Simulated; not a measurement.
# TiBe12: candidate structures, part 3 of 3

Aim: relax 2 candidate structures of TiBe12 by the same steps and rank them by energy.

DFT PBE, scalar-relativistic, plane waves, PAW. The steps go on from the part before.

### 5 Quick check of gap, pressure and forces (candidate B)

File input.yaml:

```yaml
crystal:
  lattice:
    - [4.2287859553, 0.0, 0.0]
    - [-2.1143929777, 3.6622360645, 0.0]
    - [0.0, 0.0, 7.329149]
  atoms:
    - { symbol: Ti, position: [0.0, 0.0, 0.0] }
    - { symbol: Be, position: [0.66666667, 0.33333333, 0.0] }
    - { symbol: Be, position: [0.33333333, 0.66666667, 0.0] }
    - { symbol: Be, position: [0.66666667, 0.33333333, 0.5] }
    - { symbol: Be, position: [0.33333333, 0.66666667, 0.5] }
    - { symbol: Be, position: [0.0, 0.0, 0.347494] }
    - { symbol: Be, position: [0.0, 0.0, 0.652506] }
    - { symbol: Be, position: [0.0, 0.5, 0.240556] }
    - { symbol: Be, position: [0.5, 0.0, 0.240556] }
    - { symbol: Be, position: [0.5, 0.5, 0.240556] }
    - { symbol: Be, position: [0.0, 0.5, 0.759444] }
    - { symbol: Be, position: [0.5, 0.0, 0.759444] }
    - { symbol: Be, position: [0.5, 0.5, 0.759444] }
basis:
  ecutwfc: 420
kpoints:
  mp_grid: { grid: [6, 6, 4] }
hamiltonian:
  xc: pbe
scf:
  occupations: { method: gaussian, width: 0.1 }
  lower_state_search: "off"
output:
  forces: true
  stress: true
  eigenvalues: true
```

Run with:

```bash
$ dft run input.yaml --threads 1 --pin off --max-ram 2560MiB --backend cpu --events-out ev --progress --plain --runs-dir out
```

Output (excerpt; [...] marks lines left out):

```text
[...]
SCF converged after 6 iterations
Free energy (F): -3613.635553 eV
[...]
E sigma→0 (E₀):  -3613.626438 eV
Entropy (-TS):   -0.018229 eV (-1.402 meV/atom)
Fermi energy:    8.343071 eV
[...]
--- Forces (eV/Å), atoms counted from 1 ---
  atom   1  Ti     0.00000000     0.00000000     0.00000000
  atom   2  Be    -0.00000000    -0.00000000     0.00000000
  atom   3  Be     0.00000000     0.00000000     0.00000000
[...]
  atom   6  Be     0.00000000     0.00000000    -0.02357008
  atom   7  Be     0.00000000     0.00000000     0.02357008
  atom   8  Be     0.00000000     0.00000000    -0.00037130
[...]
--- Stress (GPa, compression-positive) ---
       -0.141779      -0.000000       0.000000
        0.000000      -0.141779       0.000000
        0.000000       0.000000       0.119068
  P = ⅓ Tr σ = -0.0548 GPa (-0.548 kbar)
--- Band table (eV; the first three rows and the last of 21) ---
[... band rows left out ...]
[...]
```

Run time: 6.8 s. Hardware: 1 thread of Arm Neoverse V1, shared host; peak memory 0.37 GiB.

The probe gives pressure -0.1 GPa, largest force 0.02 eV/Å, gap on this mesh none (metal). By this gap the next run takes a mesh of 12×12×6.

### 6 Full relaxation (candidate B)

Changes to input.yaml since step 5:

```diff
@@ -22,3 +22,3 @@
 kpoints:
-  mp_grid: { grid: [6, 6, 4] }
+  mp_grid: { grid: [12, 12, 6] }
 hamiltonian:
@@ -27,3 +27,2 @@
   occupations: { method: gaussian, width: 0.1 }
-  lower_state_search: "off"
 output:
@@ -32 +31,6 @@
   eigenvalues: true
+relax:
+  adjacent_minimum: "off"
+  f_tol: 0.01
+  max_steps: 80
+  cell: { stress_tol: 0.05 }
```

Run with:

```bash
$ dft run input.yaml --threads 1 --pin off --max-ram 2560MiB --backend cpu --events-out ev --progress --plain --runs-dir out
```

Output:

```text
Warning: RAYON_NUM_THREADS=1 ignored (pool sized by the plan → 1); use --threads N
[... 9 set-up lines as earlier in the session ...]
Crystal: 13 atoms, lattice volume = 113.505 Å³
Basis set: ecut = 420 eV, 2251 PW (Γ), exchange–correlation on 60×60×100 points (8 copies of the dense FFT grid, shifted against one another)
Bands: 31, of which v1, the nominal top of the filled ones, is band 18 counted from 1 (17 counted from 0)
Symmetry: 24 space group operations
Space group: P6/mmm (ITA 191), of the structure as read, at distance tolerance 4.8e-5 Å
k-points: 76 of 864
[... 8 set-up lines as earlier in the session ...]
SCF iter   1: F=—  HF=-3613.633976 eV  |F-HF|=—  |Δ(HF+E_count)|=         —  Δρ=5.98e-3  dr2=6.21e-2  ethr=1.77e-3  ⟨swp⟩=8.1  Hψ=14331  notcnv=0  defer=71
preconditioner: auto → Kerker (q_TF=auto, 2.253 Å⁻¹)  [metal: Δε(μ)=0.013 eV  Ē_g=7.753 eV  σ=0.100 eV  W_gap=0.07  n_scr=22 (ndim 8)  ℏωp=18.4 eV  f_vac=0.000  D(μ)=4.86/eV (n_scr^D=36)]
SCF iter   2: F=—  HF=-3613.624487 eV  |F-HF|=—  |Δ(HF+E_count)|=   9.49e-3  Δρ=3.42e-3  dr2=1.99e-2  ethr=1.73e-4  ⟨swp⟩=1.0  Hψ=2964  notcnv=0  defer=89
SCF iter   3: F=—  HF=-3613.619974 eV  |F-HF|=—  |Δ(HF+E_count)|=   4.51e-3  Δρ=3.51e-4  dr2=2.25e-4  ethr=5.53e-5  ⟨swp⟩=2.4  Hψ=2806  notcnv=0  defer=89
SCF iter   4: F=—  HF=-3613.619940 eV  |F-HF|=—  |Δ(HF+E_count)|=   3.38e-5  Δρ=5.96e-5  dr2=3.24e-6  ethr=6.24e-7  ⟨swp⟩=2.0  Hψ=2580  notcnv=0  defer=89
SCF iter   5: F=—  HF=-3613.620422 eV  |F-HF|=—  |Δ(HF+E_count)|=   4.81e-4  Δρ=1.36e-5  dr2=1.51e-7  ethr=9.00e-9  ⟨swp⟩=2.3  Hψ=2993  notcnv=0  defer=89
SCF iter   6: F=-3613.620422 eV  HF=-3613.620422 eV  |F-HF|=8.15e-9  |Δ(HF+E_count)|=   1.41e-8  Δρ=2.73e-6  dr2=1.19e-8  ethr=2.78e-10  ⟨swp⟩=8.4  Hψ=9730  notcnv=0
SCF 1 converged in 6 iterations: F = -3613.620422 eV  dr2 = 1.19e-8
relax step   1: F+E_penalty+E_count = -3613.62042190 eV  Δ(F+E_penalty+E_count) = +0.000e0 eV  max|allowed force component| = 6.933e-2 eV/Å  Δτ_max = 0.0000 Å  P = -0.023 GPa  Ω = 113.505 Å³  (6 SCF iters, dr2 threshold 1.00e-7 eV, accepted)
Crystal: 13 atoms, lattice volume = 113.523 Å³
[... 2 set-up lines as earlier in the session ...]
iter 1 solved again at ethr=4.48e-6 eV; its pass at ethr=3.10e-3 eV (dr2=1.61e-3 eV) is discarded
SCF iter   1: F=—  HF=-3613.621027 eV  |F-HF|=—  |Δ(HF+E_count)|=         —  Δρ=6.01e-4  dr2=1.58e-3  ethr=4.48e-6  ⟨swp⟩=1.6  Hψ=8669  notcnv=0
preconditioner: auto → Kerker (q_TF=auto, 2.253 Å⁻¹)  [metal: Δε(μ)=0.024 eV  Ē_g=7.759 eV  σ=0.100 eV  W_gap=0.14  n_scr=22 (ndim 8)  ℏωp=18.4 eV  f_vac=0.000  D(μ)=4.80/eV (n_scr^D=36)]
SCF iter   2: F=—  HF=-3613.620901 eV  |F-HF|=—  |Δ(HF+E_count)|=   1.26e-4  Δρ=3.37e-4  dr2=5.15e-4  ethr=4.39e-6  ⟨swp⟩=1.0  Hψ=2356  notcnv=0
SCF iter   3: F=—  HF=-3613.621291 eV  |F-HF|=—  |Δ(HF+E_count)|=   3.90e-4  Δρ=3.43e-5  dr2=2.10e-6  ethr=1.43e-6  ⟨swp⟩=1.0  Hψ=2356  notcnv=0
iter 4 did not close the SCF: its close was put off for the readings that it lacked (scf_convergence_deferred on its scf_iter line)
SCF iter   4: F=-3613.621290 eV  HF=-3613.621290 eV  |F-HF|=5.93e-8  |Δ(HF+E_count)|=   7.13e-7  Δρ=6.79e-6  dr2=8.83e-8  ethr=5.84e-9  ⟨swp⟩=2.1  Hψ=3030  notcnv=0
iter 5 did not close the SCF: its close was put off for the readings that it lacked (scf_convergence_deferred on its scf_iter line)
SCF iter   5: F=-3613.621290 eV  HF=-3613.621290 eV  |F-HF|=1.33e-9  |Δ(HF+E_count)|=   1.89e-8  Δρ=1.44e-6  dr2=2.88e-9  ethr=2.45e-10  ⟨swp⟩=2.4  Hψ=3357  notcnv=0
SCF iter   6: F=-3613.621290 eV  HF=-3613.621290 eV  |F-HF|=4.46e-11  |Δ(HF+E_count)|=  3.50e-10  Δρ=3.60e-7  dr2=1.11e-10  ethr=7.99e-12  ⟨swp⟩=1.9  Hψ=6943  notcnv=0
SCF 2 converged in 6 iterations: F = -3613.621290 eV  dr2 = 1.11e-10
relax step   2: F+E_penalty+E_count = -3613.62129037 eV  Δ(F+E_penalty+E_count) = -8.685e-4 eV  max|allowed force component| = 7.796e-3 eV/Å  Δτ_max = 0.0067 Å  P = -0.002 GPa  Ω = 113.523 Å³  energy of the carried Pulay correction = -3.940e-6 eV  (6 SCF iters, dr2 threshold 5.53e-7 eV, accepted)
[... 1 set-up line as earlier in the session ...]
iter 1 solved again at ethr=1.26e-6 eV; its pass at ethr=3.10e-3 eV (dr2=4.52e-4 eV) is discarded
SCF iter   1: F=—  HF=-3613.620817 eV  |F-HF|=—  |Δ(HF+E_count)|=         —  Δρ=2.83e-6  dr2=1.02e-8  ethr=1.26e-6  ⟨swp⟩=2.1  Hψ=19205  notcnv=0
eigensolver tolerance schedule: the retry pair's looser diagonalisation over-reported the residual by 44534.90 of it (diagonalisation noise at an unbounded share of the residual, at the tolerance the schedule requests for it); recorded, not acted on — ethr = c·dr2/N_el stays at c = 1.0e-1
preconditioner: auto → Kerker (q_TF=auto, 2.253 Å⁻¹)  [metal: Δε(μ)=0.024 eV  Ē_g=7.760 eV  σ=0.100 eV  W_gap=0.13  n_scr=22 (ndim 8)  ℏωp=18.4 eV  f_vac=0.000  D(μ)=4.76/eV (n_scr^D=36)]
SCF iter   2: F=—  HF=-3613.621288 eV  |F-HF|=—  |Δ(HF+E_count)|=   4.71e-4  Δρ=1.43e-6  dr2=2.11e-9  ethr=2.82e-11  ⟨swp⟩=3.1  Hψ=4468  notcnv=0
SCF iter   3: F=—  HF=-3613.621288 eV  |F-HF|=—  |Δ(HF+E_count)|=  3.45e-10  Δρ=1.03e-6  dr2=1.05e-9  ethr=5.86e-12  ⟨swp⟩=1.0  Hψ=2356  notcnv=0
iter 4 did not close the SCF: its close was put off for the readings that it lacked (scf_convergence_deferred on its scf_iter line)
SCF iter   4: F=-3613.621288 eV  HF=-3613.621288 eV  |F-HF|=3.64e-12  |Δ(HF+E_count)|=  3.80e-10  Δρ=8.43e-8  dr2=1.00e-11  ethr=2.90e-12  ⟨swp⟩=1.8  Hψ=3128  notcnv=0
iter 5 did not close the SCF: its close was put off for the readings that it lacked (scf_convergence_deferred on its scf_iter line)
SCF iter   5: F=-3613.621288 eV  HF=-3613.621288 eV  |F-HF|=3.64e-12  |Δ(HF+E_count)|=  1.82e-12  Δρ=6.15e-8  dr2=5.73e-12  ethr=1.00e-12  ⟨swp⟩=1.0  Hψ=2356  notcnv=0
iter 6 did not close the SCF: its close was put off for the readings that it lacked (scf_convergence_deferred on its scf_iter line)
SCF iter   6: F=-3613.621288 eV  HF=-3613.621288 eV  |F-HF|=1.82e-12  |Δ(HF+E_count)|=    0.00e0  Δρ=3.14e-8  dr2=1.50e-12  ethr=1.00e-12  ⟨swp⟩=1.0  Hψ=2356  notcnv=0
iter 7 did not close the SCF: its close was put off for the readings that it lacked (scf_convergence_deferred on its scf_iter line)
SCF iter   7: F=-3613.621288 eV  HF=-3613.621288 eV  |F-HF|=1.82e-12  |Δ(HF+E_count)|=  9.09e-13  Δρ=1.47e-8  dr2=3.28e-13  ethr=1.00e-12  ⟨swp⟩=1.0  Hψ=2356  notcnv=0
SCF iter   8: F=-3613.621288 eV  HF=-3613.621288 eV  |F-HF|=0.00e0  |Δ(HF+E_count)|=  1.82e-12  Δρ=2.14e-9  dr2=6.77e-15  ethr=1.00e-12  ⟨swp⟩=1.3  Hψ=5195  notcnv=0
SCF 3 converged in 8 iterations: F = -3613.621288 eV  dr2 = 6.77e-15
relax step   3: F+E_penalty+E_count = -3613.62128814 eV  Δ(F+E_penalty+E_count) = +2.233e-6 eV  max|allowed force component| = 7.805e-3 eV/Å  Δτ_max = 0.0000 Å  P = -0.002 GPa  Ω = 113.523 Å³  stress off target by 1.28e-2 GPa  SCF on the basis re-selected at this cell (its energy is not comparable with the rows above)  (8 SCF iters)
basis re-selected at this cell: Δ(F+E_penalty+E_count) = +2.233e-6 eV, ΔP = +0.000 GPa vs the last step (what re-selecting the basis moved, of the pressure what is left beyond the Pulay correction that the steps carried, after the strain that the cell walked since its last selection, with what the two solves' SCF thresholds leave and, on support functions, any second-order correction that the steps lacked; it is no measure of the basis error at this ecutwfc). This SCF's stress stands 1.28e-2 GPa from its target on what of the cell is left free (relax.cell.stress_tol is 5.00e-2 GPa) and its largest allowed force component is 7.80e-3 eV/Å (relax.f_tol is 1.00e-2 eV/Å): within both
SCF converged after 8 iterations
Free energy (F): -3613.621288 eV
Harris-Foulkes:  -3613.621288 eV  (|F-HF|=0.00e0)
Internal energy: -3613.597480 eV  (E = F + TS)
E sigma→0 (E₀):  -3613.609384 eV
Entropy (-TS):   -0.023808 eV (-1.831 meV/atom)
Fermi energy:    8.346318 eV
--- Per-component energies (eV) ---
  E_band       = -125.640112
  E_kinetic    = 523.032014
  E_local      = -1441.922999  (includes V_loc(G=0)·N_el)
  E_nonlocal   = 62.272566
  E_hartree    = 645.453370
  E_xc         = -334.774059
  E_vxc        = -371.549496  (∫ρ·V_xc dr)
  E_paw        = -1762.838717  (= ΣΔE_a)
  E_vpaw       = -188.379050  (= ΣTr[D̂ρ^β])
  E_aug_tail   = 0.000116  (compensation charges beyond the density's cutoff)
  E_ewald      = -1304.819771
  E_smearing   = -0.023808  (= −TS)
  E_closure    = 0.000000  (closes the sum)
  Σ components = -3613.621288   (vs F -3613.621288, Δ=0.00e0)
--- Forces (eV/Å), atoms counted from 1 ---
  atom   1  Ti     0.00000000     0.00000000     0.00000000
  atom   2  Be     0.00000000     0.00000000     0.00000000
  atom   3  Be    -0.00000000    -0.00000000     0.00000000
  atom   4  Be     0.00000000     0.00000000     0.00000000
  atom   5  Be    -0.00000000    -0.00000000     0.00000000
  atom   6  Be     0.00000000     0.00000000    -0.00780496
  atom   7  Be     0.00000000     0.00000000     0.00780496
  atom   8  Be    -0.00000000     0.00000000     0.00235323
  atom   9  Be     0.00000000     0.00000000     0.00235323
  atom  10  Be     0.00000000     0.00000000     0.00235323
  atom  11  Be     0.00000000     0.00000000    -0.00235323
  atom  12  Be     0.00000000     0.00000000    -0.00235323
  atom  13  Be    -0.00000000    -0.00000000    -0.00235323
  max |Σ_I F_I| component: 6.36e-18 eV/Å
--- Stress (GPa, compression-positive) ---
       -0.009554       0.000000       0.000000
        0.000000      -0.009554       0.000000
        0.000000       0.000000       0.012800
  P = ⅓ Tr σ = -0.0021 GPa (-0.021 kbar)
--- Band table (eV; the first three rows and the last of 76) ---
  k-point 0: bands = ["-48.2646", "-24.6142", "-24.6142", "-24.4725", "-1.8392", "0.1418", "0.4503", "4.9457", "4.9650", "5.1871", "5.2873", "5.2873", "5.7759", "5.7759", "6.2614", "6.2614", "6.6211", "7.6850", "7.6850", "9.7957", "10.9031", "10.9031", "10.9908", "10.9908", "11.1110", "12.4781", "12.4781", "12.5972", "13.1268", "13.2368", "13.2368"]
  k-point 1: bands = ["-48.2646", "-24.6142", "-24.6142", "-24.4725", "-1.7792", "-0.3577", "1.0506", "4.6528", "4.9435", "4.9672", "5.2882", "5.2882", "5.6981", "5.6981", "6.3807", "6.3807", "7.0710", "7.6788", "7.6788", "9.8063", "10.2739", "10.2739", "10.9694", "11.7324", "11.7324", "12.5755", "12.5755", "12.6531", "13.2447", "13.2447", "13.3532"]
  k-point 2: bands = ["-48.2646", "-24.6142", "-24.6142", "-24.4725", "-1.6008", "-0.8766", "1.8688", "3.7330", "4.9400", "4.9707", "5.2900", "5.2900", "5.5928", "5.5928", "6.5767", "6.5767", "7.6665", "7.6665", "7.6844", "9.7938", "9.7938", "9.8136", "10.7439", "12.5419", "12.5419", "12.8117", "12.8225", "12.8225", "13.2935", "13.2935", "13.3618"]
  k-point 75: bands = ["-48.2641", "-24.6239", "-24.6239", "-24.4707", "1.1723", "1.1723", "1.3546", "1.3546", "1.7785", "2.1960", "5.0051", "5.0051", "5.1566", "5.1566", "6.0871", "6.1223", "8.2202", "8.2202", "8.6317", "8.6317", "10.4933", "10.8980", "10.8980", "11.7216", "11.9950", "11.9950", "14.3051", "14.3051", "14.5579", "14.5579", "14.7269"]
--- Relaxed structure (2 steps of the walk, 2 accepted, 1 SCFs on fresh bases) ---
  F+E_penalty+E_count = -3613.62128814 eV   max|allowed force component| = 7.805e-3 eV/Å   (the final SCF, on the basis selected at the relaxed cell)
  cell:  # Å, volume = 113.5233 Å³
    - [4.232262437044604, 2.8891307778702305e-11, 0.0]
    - [-2.1161312185473222, 3.6652467859488187, 0.0]
    - [0.0, 0.0, 7.318281057649785]
  atoms:
    - { symbol: Ti, position: [3.2935053011788484e-36, 3.8135385805474536e-36, 0.0] }
    - { symbol: Be, position: [0.6666666666666666, 0.33333333333333337, 0.0] }
    - { symbol: Be, position: [0.33333333333333337, 0.6666666666666666, 0.0] }
    - { symbol: Be, position: [0.6666666666666666, 0.33333333333333337, 0.5] }
    - { symbol: Be, position: [0.33333333333333337, 0.6666666666666666, 0.5] }
    - { symbol: Be, position: [1.689432286028253e-36, 8.195947557130653e-36, 0.3465785139242793] }
    - { symbol: Be, position: [-1.2044926116939e-35, -2.6863324255325523e-35, 0.6534214860757208] }
    - { symbol: Be, position: [5.551115123125783e-17, 0.5, 0.24048905320778868] }
    - { symbol: Be, position: [0.5, 0.0, 0.24048905320778868] }
    - { symbol: Be, position: [0.5, 0.5, 0.24048905320778868] }
    - { symbol: Be, position: [5.551115123125783e-17, 0.5, 0.7595109467922113] }
    - { symbol: Be, position: [0.5, 0.0, 0.7595109467922113] }
    - { symbol: Be, position: [0.5, 0.5, 0.7595109467922113] }
```

Run time: 75 s. Hardware: 1 thread of Arm Neoverse V1, shared host; peak memory 0.52 GiB.

The steps of the relaxation:

| step | E - E(step 1) (eV/cell) | largest force component (eV/Å) | pressure (GPa) | volume (Å³) |
| --- | --- | --- | --- | --- |
| 1 | 0.0000 | 0.0693 | -0.02 | 113.51 |
| 2 | -0.0009 | 0.0078 | 0.00 | 113.52 |
| 3 | -0.0009 | 0.0078 | 0.00 | 113.52 |

Step 1 is the start. Step 3 repeats the geometry before it on a plane-wave basis chosen anew for that cell, so its energy need not be comparable with the rows above.

|  | before | after | change |
| --- | --- | --- | --- |
| a (Å) | 4.229 | 4.232 | +0.1 % |
| b (Å) | 4.229 | 4.232 | +0.1 % |
| c (Å) | 7.329 | 7.318 | -0.1 % |
| volume (Å³/atom) | 8.73 | 8.73 | 0.0 % |
| shortest distance (Å) | 2.114 | 2.116 | +0.1 % |
| space group (0.01 Å) | P6/mmm | P6/mmm | same |

The run keeps the 24 symmetry operations of the start, so it could not have lowered the symmetry.

### 7 Results

This closing draws on all 3 parts.

Formation energies count from the elements, computed with the same settings in runs not shown here.

```
candidate                                                              start  space group at the end  atoms  volume (Å³/atom)  energy above the lowest (meV/atom)  gap on the mesh (eV)  formation energy (eV/atom)
        A  structure listed in a database for this formula (I4/mmm, No. 139)                  I4/mmm     13              8.56                                 0.0                  0.00                      -0.144
        B  structure listed in a database for this formula (P6/mmm, No. 191)                  P6/mmm     13              8.73                                85.6                  0.00                      -0.059
```

What this shows: The lowest is A, in I4/mmm; B follows 86 meV/atom higher. Other structures, not tried here, may lie lower. With -0.14 eV/atom the lowest lies under the elements, which doesn't yet make it stable against other compounds of them.
